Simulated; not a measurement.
# Cl on Cu (Copper) (111), part 2 of 4

Aim: for Cu (Copper), compare the adsorption sites of Cl.

DFT PBE, scalar-relativistic, plane waves, PAW.

### 3 Cl at the hollow (nearest Cu) site

input.yaml reads:

```yaml
crystal:
  lattice:
    - [5.1332392107, 0.0, 0.0]
    - [-2.5666196053, 4.4455155601, 0.0]
    - [0.0, 0.0, 25.2869083969]
  atoms:
    - { symbol: Cu, position: [0.3333333333, 0.1666666667, 0.3361423178] }
    - { symbol: Cu, position: [0.3333333333, 0.6666666667, 0.3361423178] }
    - { symbol: Cu, position: [0.8333333333, 0.1666666667, 0.3361423178] }
    - { symbol: Cu, position: [0.8333333333, 0.6666666667, 0.3361423178] }
    - { symbol: Cu, position: [0.6666666667, 0.3333333333, 0.4190166693] }
    - { symbol: Cu, position: [0.6666666667, 0.8333333333, 0.4190166693] }
    - { symbol: Cu, position: [0.1666666667, 0.3333333333, 0.4190166693] }
    - { symbol: Cu, position: [0.1666666667, 0.8333333333, 0.4190166693] }
    - { symbol: Cu, position: [0.0, 0.5, 0.5006798491] }
    - { symbol: Cu, position: [0.0, 0.0, 0.5006798491] }
    - { symbol: Cu, position: [0.5, 0.5, 0.5006798491] }
    - { symbol: Cu, position: [0.5, 0.0, 0.5006798491] }
    - { symbol: Cu, position: [0.3333333333, 0.6666666667, 0.5823943372] }
    - { symbol: Cu, position: [0.3333333333, 0.1666666667, 0.5823943372] }
    - { symbol: Cu, position: [0.8333333333, 0.6666666667, 0.5823943372] }
    - { symbol: Cu, position: [0.8333333333, 0.1666666667, 0.5823943372] }
    - { symbol: Cl, position: [0.1666666667, 0.3333333333, 0.6543683394] }
basis:
  ecutwfc: 420
kpoints:
  mp_grid: { grid: [6, 6, 1] }
hamiltonian:
  xc: pbe
scf:
  occupations: { method: gaussian, width: 0.1 }
output:
  forces: true
  eigenvalues: true
  write_density: true
  write_potential: true
  elf: true
  volumetric_format: npy
relax:
  adjacent_minimum: "off"
  f_tol: 0.03
  max_steps: 70
  constraints: [{ sites: [0, 1, 2, 3, 4, 5, 6, 7] }]
efield:
  axis: 3
  dipole_correction: true
```

Command:

```bash
dft run input.yaml --threads 4 --pin off --max-ram 10240MiB --backend cpu --events-out ev --progress --plain --runs-dir out
```

The program printed:

```text
Warning: RAYON_NUM_THREADS=4 ignored (pool sized by the plan → 4); use --threads N
Engine: dft, x86_64-unknown-linux-gnu
Pseudopotentials: kind: paw
Pseudopotential: Cu, paw, valence charge 19, recommended cutoff 420 eV (normal), Cu.paw
Pseudopotential: Cl, paw, valence charge 7, recommended cutoff 420 eV (normal), Cl.paw
Functional definition: PBE
  parameter kappa = 0.804
  parameter beta = 0.06672455060314922
  exchange = pbe_x(kappa = kappa, mu = beta*pi^2/3)
  correlation = pbe_c(beta = beta)
Crystal: 17 atoms, lattice volume = 577.045 Å³
Basis set: ecut = 420 eV, 11323 PW (Γ), exchange–correlation on 72×72×360 points (8 copies of the dense FFT grid, shifted against one another)
Bands: 187, of which v1, the nominal top of the filled ones, is band 156 counted from 1 (155 counted from 0)
Symmetry: 6 space group operations
Space group: P3m1 (ITA 156), of the structure as read, at distance tolerance 8.3e-5 Å
k-points: 7 of 36 (time reversal used)
Non-local potential: Cu, projectors of the file, l = 0: 3, l = 1: 2, l = 2: 3, l = 3: 1
Non-local potential: Cl, projectors of the file, l = 0: 2, l = 1: 2, l = 2: 2
PAW form: soft (Blöchl's): semilocal exchange-correlation on the pseudo side does not see the compensation charge
PAW one-centre angular grid: Cu, 590 points (default); XC on 64 Gauss nodes
PAW one-centre angular grid: Cl, 110 points (default); XC on 64 Gauss nodes
Initial density: superposition of atomic densities (neutral atoms: chi_scale 0, normalization atom), corrected by the library's trained network
Initial wavefunctions: pseudopotential atomic-orbital guess
Functional: x = pbe(κ = 0.804, μ = 0.2195149727645171), c = pbe(β = 0.06672455060314922)
SCF iter   1: F=—  HF=-107080.142151 eV  |F-HF|=—  |Δ(HF+E_count)|=         —  Δρ=2.62e-3  dr2=5.05e-2  ethr=1.77e-3  p=-0.027 e·Å  D=-8.53e-3 V/Å  ΔV_dip=0.22 eV  dr2_dipole=1.65e-3  V_vac-E_F(+/−)=5.02/4.80 eV  ⟨swp⟩=6.6  Hψ=5245  notcnv=0  defer=104
efield: sawtooth ramp at fractional position 0.9453 (placed from the atoms, in the widest stretch of the axis that holds none; the zero of the levels goes with the place), width 0.1000; the density the first Hamiltonian is built on has a dipole p = -0.027 e·Å; the dipole correction subtracts the counter field D = -8.53e-3 V/Å, which shifts the + side's vacuum level by +0.22 eV against the − side's; the planar-averaged density in the ramp window peaks in size at 7.8e-5 e/Å³
preconditioner: auto → LDOS  [metal: Δε(μ)=0.073 eV  Ē_g=8.466 eV  σ=0.100 eV  W_gap=0.38  n_scr=138 (ndim 8)  ℏωp=20.9 eV  f_vac=0.606  D(μ)=8.51/eV (n_scr^D=54)  β→1.0]
SCF iter   2: F=—  HF=-107080.180586 eV  |F-HF|=—  |Δ(HF+E_count)|=   3.84e-2  Δρ=4.18e-3  dr2=6.74e-2  ethr=1.62e-5  p=-0.040 e·Å  D=-1.24e-2 V/Å  ΔV_dip=0.31 eV  dr2_dipole=1.05e-3  V_vac-E_F(+/−)=5.15/4.84 eV  ⟨swp⟩=3.0  Hψ=3154  notcnv=0  defer=149
SCF iter   3: F=—  HF=-107080.173623 eV  |F-HF|=—  |Δ(HF+E_count)|=   6.96e-3  Δρ=3.07e-3  dr2=3.23e-2  ethr=1.62e-5  p=-0.041 e·Å  D=-1.28e-2 V/Å  ΔV_dip=0.32 eV  dr2_dipole=3.69e-4  V_vac-E_F(+/−)=5.14/4.82 eV  ⟨swp⟩=2.0  Hψ=2277  notcnv=0  defer=149
SCF iter   4: F=—  HF=-107080.166830 eV  |F-HF|=—  |Δ(HF+E_count)|=   6.79e-3  Δρ=7.73e-4  dr2=2.87e-3  ethr=1.04e-5  p=-0.039 e·Å  D=-1.21e-2 V/Å  ΔV_dip=0.31 eV  dr2_dipole=2.72e-5  V_vac-E_F(+/−)=5.12/4.81 eV  ⟨swp⟩=2.0  Hψ=1720  notcnv=0  defer=149
SCF iter   5: F=—  HF=-107080.166380 eV  |F-HF|=—  |Δ(HF+E_count)|=   4.50e-4  Δρ=4.29e-4  dr2=6.84e-4  ethr=9.22e-7  p=-0.038 e·Å  D=-1.19e-2 V/Å  ΔV_dip=0.30 eV  dr2_dipole=2.03e-10  V_vac-E_F(+/−)=5.12/4.82 eV  ⟨swp⟩=2.0  Hψ=1788  notcnv=0  defer=149
SCF iter   6: F=—  HF=-107080.166332 eV  |F-HF|=—  |Δ(HF+E_count)|=   4.79e-5  Δρ=1.33e-4  dr2=8.82e-5  ethr=2.20e-7  p=-0.038 e·Å  D=-1.18e-2 V/Å  ΔV_dip=0.30 eV  dr2_dipole=9.93e-8  V_vac-E_F(+/−)=5.12/4.82 eV  ⟨swp⟩=2.0  Hψ=2094  notcnv=0  defer=149
SCF iter   7: F=—  HF=-107080.166352 eV  |F-HF|=—  |Δ(HF+E_count)|=   2.03e-5  Δρ=7.23e-5  dr2=2.37e-5  ethr=2.84e-8  p=-0.037 e·Å  D=-1.17e-2 V/Å  ΔV_dip=0.30 eV  dr2_dipole=3.07e-8  V_vac-E_F(+/−)=5.12/4.82 eV  ⟨swp⟩=3.1  Hψ=2084  notcnv=0  defer=149
SCF iter   8: F=-107080.166368 eV  HF=-107080.166363 eV  |F-HF|=4.87e-6  |Δ(HF+E_count)|=   1.08e-5  Δρ=3.32e-5  dr2=7.68e-6  ethr=7.23e-9  p=-0.037 e·Å  D=-1.17e-2 V/Å  ΔV_dip=0.30 eV  dr2_dipole=1.25e-9  V_vac-E_F(+/−)=5.12/4.82 eV  ⟨swp⟩=25.6  Hψ=15312  notcnv=0
SCF 1 converged in 8 iterations: F = -107080.166368 eV  dr2 = 7.68e-6
relax step   1: F+E_penalty+E_count = -107080.16636781 eV  Δ(F+E_penalty+E_count) = +0.000e0 eV  max|allowed force component| = 4.885e-1 eV/Å  Δτ_max = 0.0000 Å  (8 SCF iters, dr2 threshold 2.25e-5 eV, accepted)
[... 12 lines left out ...]
relax step   2: F+E_penalty+E_count = -107080.20112745 eV  Δ(F+E_penalty+E_count) = -3.476e-2 eV  max|allowed force component| = 2.832e-1 eV/Å  Δτ_max = 0.0309 Å  (6 SCF iters, dr2 threshold 1.49e-5 eV, accepted)
[... 13 lines left out ...]
relax step   3: F+E_penalty+E_count = -107080.22686707 eV  Δ(F+E_penalty+E_count) = -2.574e-2 eV  max|allowed force component| = 2.126e-2 eV/Å  Δτ_max = 0.0599 Å  (9 SCF iters, dr2 threshold 5.01e-6 eV, accepted)
[... 12 lines left out ...]
relax step   4: F+E_penalty+E_count = -107080.22686736 eV  Δ(F+E_penalty+E_count) = -2.905e-7 eV  max|allowed force component| = 2.124e-2 eV/Å  Δτ_max = 0.0000 Å  (6 SCF iters, accepted)
WARN: The output density's exchange-correlation potential varies sharply where the density is thin. Do not read a vacuum level from v_tot or v_xc, or from such a field of the output density. On a cell that repeats whose density bears no net charge and no dipole along the vacuum's axis use v_es (v_loc + v_h of the components); under efield.dipole_correction with no amplitude use v_es + v_field, which holds any external_charges[].barrier, or the levels of the report's work_function block, which leave it out; under a non-zero efield.amplitude the vacuum is tilted and has no level; on a cell that repeats and bears such a dipole with no correction it is tilted too, and efield.dipole_correction with no amplitude gives each side of its ramp a level where efield: is served; in a cell that repeats whose density bears a net charge (total_charge, or a fill off its count) it is curved and has none; of a slab under crystal.periodic whose density bears no net charge use v_es, which has a level on each side, short of where the two are joined; of another it falls or rises all the way out and has none; of a slab beside external_charges read slab_vacuum_level instead, which it has where they leave it neutral. The grid or the basis barely resolves most such structure, and the values can differ between equally converged runs; as a rule a tighter scf.convergence.dr2_threshold does not remove it. Where the density itself ripples (under the LDA too) a higher basis.ecutwfc lessens it. The files hold the spikes' plane waves up to the density's cutoff. Files: v_tot_of_output_density and the like, and their columns of v_z.tsv (output.write_potential); v_xc_of_output_density and the like, and their columns of v_comp_z.tsv (output.write_potential_components). Measured: with its Gaussian average of σ = 0.25 Å subtracted twice, the exchange-correlation potential is over 0.1 eV at 294 of the grid points where the equally averaged density (valence and model cores) is under 1e-3 e/Å³, and 0.344 eV at the most among them, at an averaged density of 9.2e-4 e/Å³. The input density's (outcome.potential() and, of a run that writes arrays, v_tot and v_xc) is over 0.1 eV, so measured, at 293 points of its own thin density, 0.345 eV at the most. See output.write_potential in the manual, Limitations
SCF converged after 6 iterations
Free energy (F): -107080.226867 eV
Harris-Foulkes:  -107080.226867 eV  (|F-HF|=9.90e-9)
Internal energy: -107080.184558 eV  (E = F + TS)
E sigma→0 (E₀):  -107080.205713 eV
Entropy (-TS):   -0.042309 eV (-2.489 meV/atom)
Fermi energy:    2.474839 eV
Dipole field:    D = -0.018844 V/Å  (p = -0.060091 e·Å, saw-weighted, corrected)
Work function:   Φ+ = 5.3035 eV   Φ− = 4.8270 eV
Levels:          The Fermi level and band energies are counted from a zero that moves with the ramp; work functions are not
--- Per-component energies (eV) ---
  E_band       = -10060.015928
  E_kinetic    = 4954.816734
  E_local      = -786191.432658  (includes V_loc(G=0)·N_el)
  E_nonlocal   = 6289.091470
  E_hartree    = 387058.078017
  E_xc         = -1530.695420
  E_vxc        = -1958.287821  (∫ρ·V_xc dr)
  E_paw        = -27286.576755  (= ΣΔE_a)
  E_vpaw       = -7265.765042  (= ΣTr[D̂ρ^β])
  E_aug_tail   = 0.004456  (compensation charges beyond the density's cutoff)
  E_efield     = 0.000566  (sawtooth field / dipole correction)
  E_vefield    = -4.602085  (∫n·V_field dr)
  E_ewald      = 309626.529031
  E_smearing   = -0.042309  (= −TS)
  E_closure    = -0.000000  (closes the sum)
  Σ components = -107080.226867   (vs F -107080.226867, Δ=0.00e0)
--- Forces (eV/Å), atoms counted from 1 ---
  atom   1  Cu     0.02760471    -0.01593759     0.07488517
  atom   2  Cu     0.00000000     0.03187518     0.07488517
  atom   3  Cu    -0.02760471    -0.01593759     0.07488517
  atom   4  Cu    -0.00000000    -0.00000000     0.08272556
  atom   5  Cu    -0.00000000    -0.06601768    -0.07147124
  atom   6  Cu    -0.05717299     0.03300884    -0.07147124
  atom   7  Cu     0.00000000    -0.00000000    -0.11116377
  atom   8  Cu     0.05717299     0.03300884    -0.07147124
  atom   9  Cu    -0.00150365     0.00086813    -0.01598410
  atom  10  Cu    -0.00000000    -0.00173627    -0.01598410
  atom  11  Cu     0.00150365     0.00086813    -0.01598410
  atom  12  Cu    -0.00000000     0.00000000     0.02042555
  atom  13  Cu    -0.00000000    -0.00526776     0.01887698
  atom  14  Cu    -0.00456201     0.00263388     0.01887698
  atom  15  Cu    -0.00000000     0.00000000     0.01032282
  atom  16  Cu     0.00456201     0.00263388     0.01887698
  atom  17  Cl     0.00000000    -0.00000000    -0.02124113
  max |Σ_I F_I| component: 1.05e-5 eV/Å
--- Band table (eV; the first three rows and the last of 7) ---
  k-point 0: bands = ["-110.0319", "-110.0171", "-109.9690", "-109.9626", "-109.9626", "-109.9558", "-109.9498", "-109.9498", "-109.8432", "-109.8365", "-109.8365", "-109.7609", "-109.7416", "-109.7280", "-109.7227", "-109.7227", "-67.4253", "-67.4119", "-67.4119", "-67.4114", "-67.4074", "-67.4074", "-67.3795", "-67.3672", "-67.3561", "-67.3493", "-67.3493", "-67.3371", "-67.3371", "-67.3357", "-67.3357", "-67.3251", "-67.3234", "-67.3156", "-67.3156", "-67.3033", "-67.3033", "-67.2897", "-67.2890", "-67.2890", "-67.2744", "-67.2744", "-67.2734", "-67.2364", "-67.2077", "-67.2077", "-67.1759", "-67.1759", "-67.1738", "-67.1731", "-67.1679", "-67.1679", "-67.1556", "-67.1556", "-67.1198", "-67.1198", "-67.1115", "-67.0969", "-67.0969", "-67.0961", "-67.0611", "-67.0470", "-67.0420", "-67.0420", "-13.2837", "-6.3534", "-5.1157", "-3.6144", "-2.7231", "-2.3505", "-2.3505", "-2.3394", "-2.2063", "-2.2063", "-2.1191", "-2.1045", "-2.0442", "-2.0442", "-1.7178", "-1.6935", "-1.6935", "-1.6361", "-1.6129", "-1.6129", "-1.4360", "-1.3981", "-1.3981", "-1.1534", "-1.1534", "-1.0607", "-0.6203", "-0.6203", "-0.5890", "-0.4772", "-0.4593", "-0.4593", "-0.4533", "-0.4292", "-0.3849", "-0.3849", "-0.3472", "-0.3472", "-0.2903", "-0.2903", "-0.2811", "-0.2093", "-0.2093", "-0.1469", "-0.1200", "-0.0901", "-0.0901", "-0.0357", "-0.0357", "0.1565", "0.1565", "0.1775", "0.1813", "0.1813", "0.3437", "0.4212", "0.4212", "0.5273", "0.5273", "0.6336", "0.6659", "0.6659", "0.7531", "0.7919", "0.7919", "0.8805", "0.8805", "0.9267", "0.9267", "0.9299", "0.9552", "0.9739", "0.9739", "0.9876", "0.9876", "1.0066", "1.0070", "1.0070", "1.0543", "1.0543", "1.0627", "1.1175", "1.1292", "1.1292", "1.2177", "1.2177", "1.2228", "1.7000", "2.3377", "2.3828", "2.3828", "2.8756", "3.3078", "3.3078", "3.4845", "3.8593", "3.8593", "3.9993", "4.0776", "4.0776", "4.9502", "6.7595", "6.7595", "6.8625", "6.9277", "7.3525", "7.6544", "7.6544", "7.8271", "8.1353", "8.3450", "8.7541", "8.7541", "8.8826", "9.5785", "9.8758", "10.0442", "10.0442", "10.0651", "11.0544", "11.0544", "11.5085", "11.6760"]
[... 3 lines left out ...]
--- Relaxed structure (4 steps of the walk, 4 accepted, 0 SCFs on fresh bases) ---
  F+E_penalty+E_count = -107080.22686736 eV   max|allowed force component| = 2.124e-2 eV/Å
  atoms:
    - { symbol: Cu, position: [0.3333333333333333, 0.16666666666666663, 0.3361423177999999] }
    - { symbol: Cu, position: [0.3333333333333333, 0.6666666666666665, 0.3361423177999999] }
    - { symbol: Cu, position: [0.8333333333333335, 0.16666666666666663, 0.3361423177999999] }
    - { symbol: Cu, position: [0.8333333333333335, 0.6666666666666666, 0.3361423177999999] }
    - { symbol: Cu, position: [0.6666666666666667, 0.33333333333333326, 0.4190166692999999] }
    - { symbol: Cu, position: [0.6666666666666667, 0.8333333333333331, 0.4190166692999999] }
    - { symbol: Cu, position: [0.16666666666666669, 0.33333333333333337, 0.4190166692999999] }
    - { symbol: Cu, position: [0.16666666666666677, 0.8333333333333331, 0.4190166692999999] }
    - { symbol: Cu, position: [0.001072633986035354, 0.4989273660139645, 0.5003994364182112] }
    - { symbol: Cu, position: [0.0010726339860353544, 0.0021452679720706646, 0.5003994364182112] }
    - { symbol: Cu, position: [0.49785473202792924, 0.4989273660139646, 0.5003994364182112] }
    - { symbol: Cu, position: [0.49999999999999994, -2.6414666136315004e-17, 0.5034519574275141] }
    - { symbol: Cu, position: [0.3355049112142787, 0.6710098224285573, 0.5839125373774059] }
    - { symbol: Cu, position: [0.3355049112142787, 0.1644950887857213, 0.5839125373774059] }
    - { symbol: Cu, position: [0.8333333333333335, 0.6666666666666666, 0.5788043853689987] }
    - { symbol: Cu, position: [0.8289901775714427, 0.16449508878572125, 0.5839125373774059] }
    - { symbol: Cl, position: [0.16666666666666669, 0.33333333333333337, 0.6575894645140586] }
```

Run time: 5.2 min. Hardware: 4 threads of AMD EPYC (Zen 3), shared host; peak memory 2.4 GiB.

Relaxation path:

```csv
step,energy from step 1 (eV/cell),largest force component (eV/Å)
1,0.0000,0.4885
2,-0.0348,0.2832
3,-0.0605,0.0213
4,-0.0605,0.0212
```

Step 1 is the start.

This gives work function 5.30 eV (top face), 4.83 eV (bottom face); dipole along +c -0.060 e·Å per cell.

Plane-averaged electrostatic potential energy of an electron across the slab, counted from the Fermi level:

(z (Å), V (eV)): (2.53, 4.83), (2.81, 4.83), (3.37, 4.83), (3.65, 4.83), (4.21, 4.83), (4.50, 4.83), (5.06, 4.82), (5.34, 4.81), (5.90, 4.77), (6.18, 4.72), (6.46, 4.61), (7.02, 3.89), (7.31, 2.89), (7.87, -5.32), (8.15, -13.04), (8.71, -15.58), (8.99, -9.46), (9.55, 0.19), (9.83, -2.54), (10.40, -15.89), (10.68, -16.94), (10.96, -12.93), (11.52, -0.30), (11.80, -0.80), (12.36, -13.99), (12.64, -17.07), (13.21, -8.46), (13.49, -1.68), (14.05, -4.25), (14.33, -11.79), (14.61, -16.56), (15.17, -11.18), (15.45, -3.58), (16.02, 0.94), (16.30, 0.01), (16.86, 0.26), (17.14, 1.98), (17.70, 4.78), (17.98, 5.10), (18.54, 5.27), (18.82, 5.29), (19.11, 5.30), (19.67, 5.30), (19.95, 5.30), (20.51, 5.30), (20.79, 5.30), (21.35, 5.30), (21.63, 5.30), (22.20, 5.30), (22.48, 5.30)

Density in a lattice plane of the grid's cell (edges 5.13 and 25.29 Å, at 0.333 of the third edge), which holds Cu and Cl.

Ten even steps from '0' (0.00 e/Å³) to '9' (9.23 e/Å³):
```
000000
000000
000000
000000
000000
000000
000000
000000
000000
000000
010010
090090
000000
000000
000000
000000
000000
000000
000000
000000
```
Columns run along the first of these edges and rows up along the second, over one cell in 6 and 20 even steps from the bottom left corner. Atoms in the plane (fractional): Cu at (0.67, 0.42), Cu at (0.17, 0.42), Cl at (0.17, 0.66).

ELF in the same plane.

Ten even steps from '0' (0.00) to '9' (0.85):
```
000000
000000
000000
000000
000000
797101
949101
121232
222222
232232
222222
141141
131132
232232
000000
000000
000000
000000
000000
000000
```
Columns run along the first of these edges and rows up along the second, over one cell in 6 and 20 even steps from the bottom left corner. Atoms in the plane (fractional): Cu at (0.67, 0.42), Cu at (0.17, 0.42), Cl at (0.17, 0.66).

Both are smooth fields of the valence electrons: close to the nuclei they are not physical.

The highest ELF values outside the cores: 0.89 beside Cl, off the lines to its neighbours, 0.8 Å from Cl.

(Continued in part 3 of 4.)
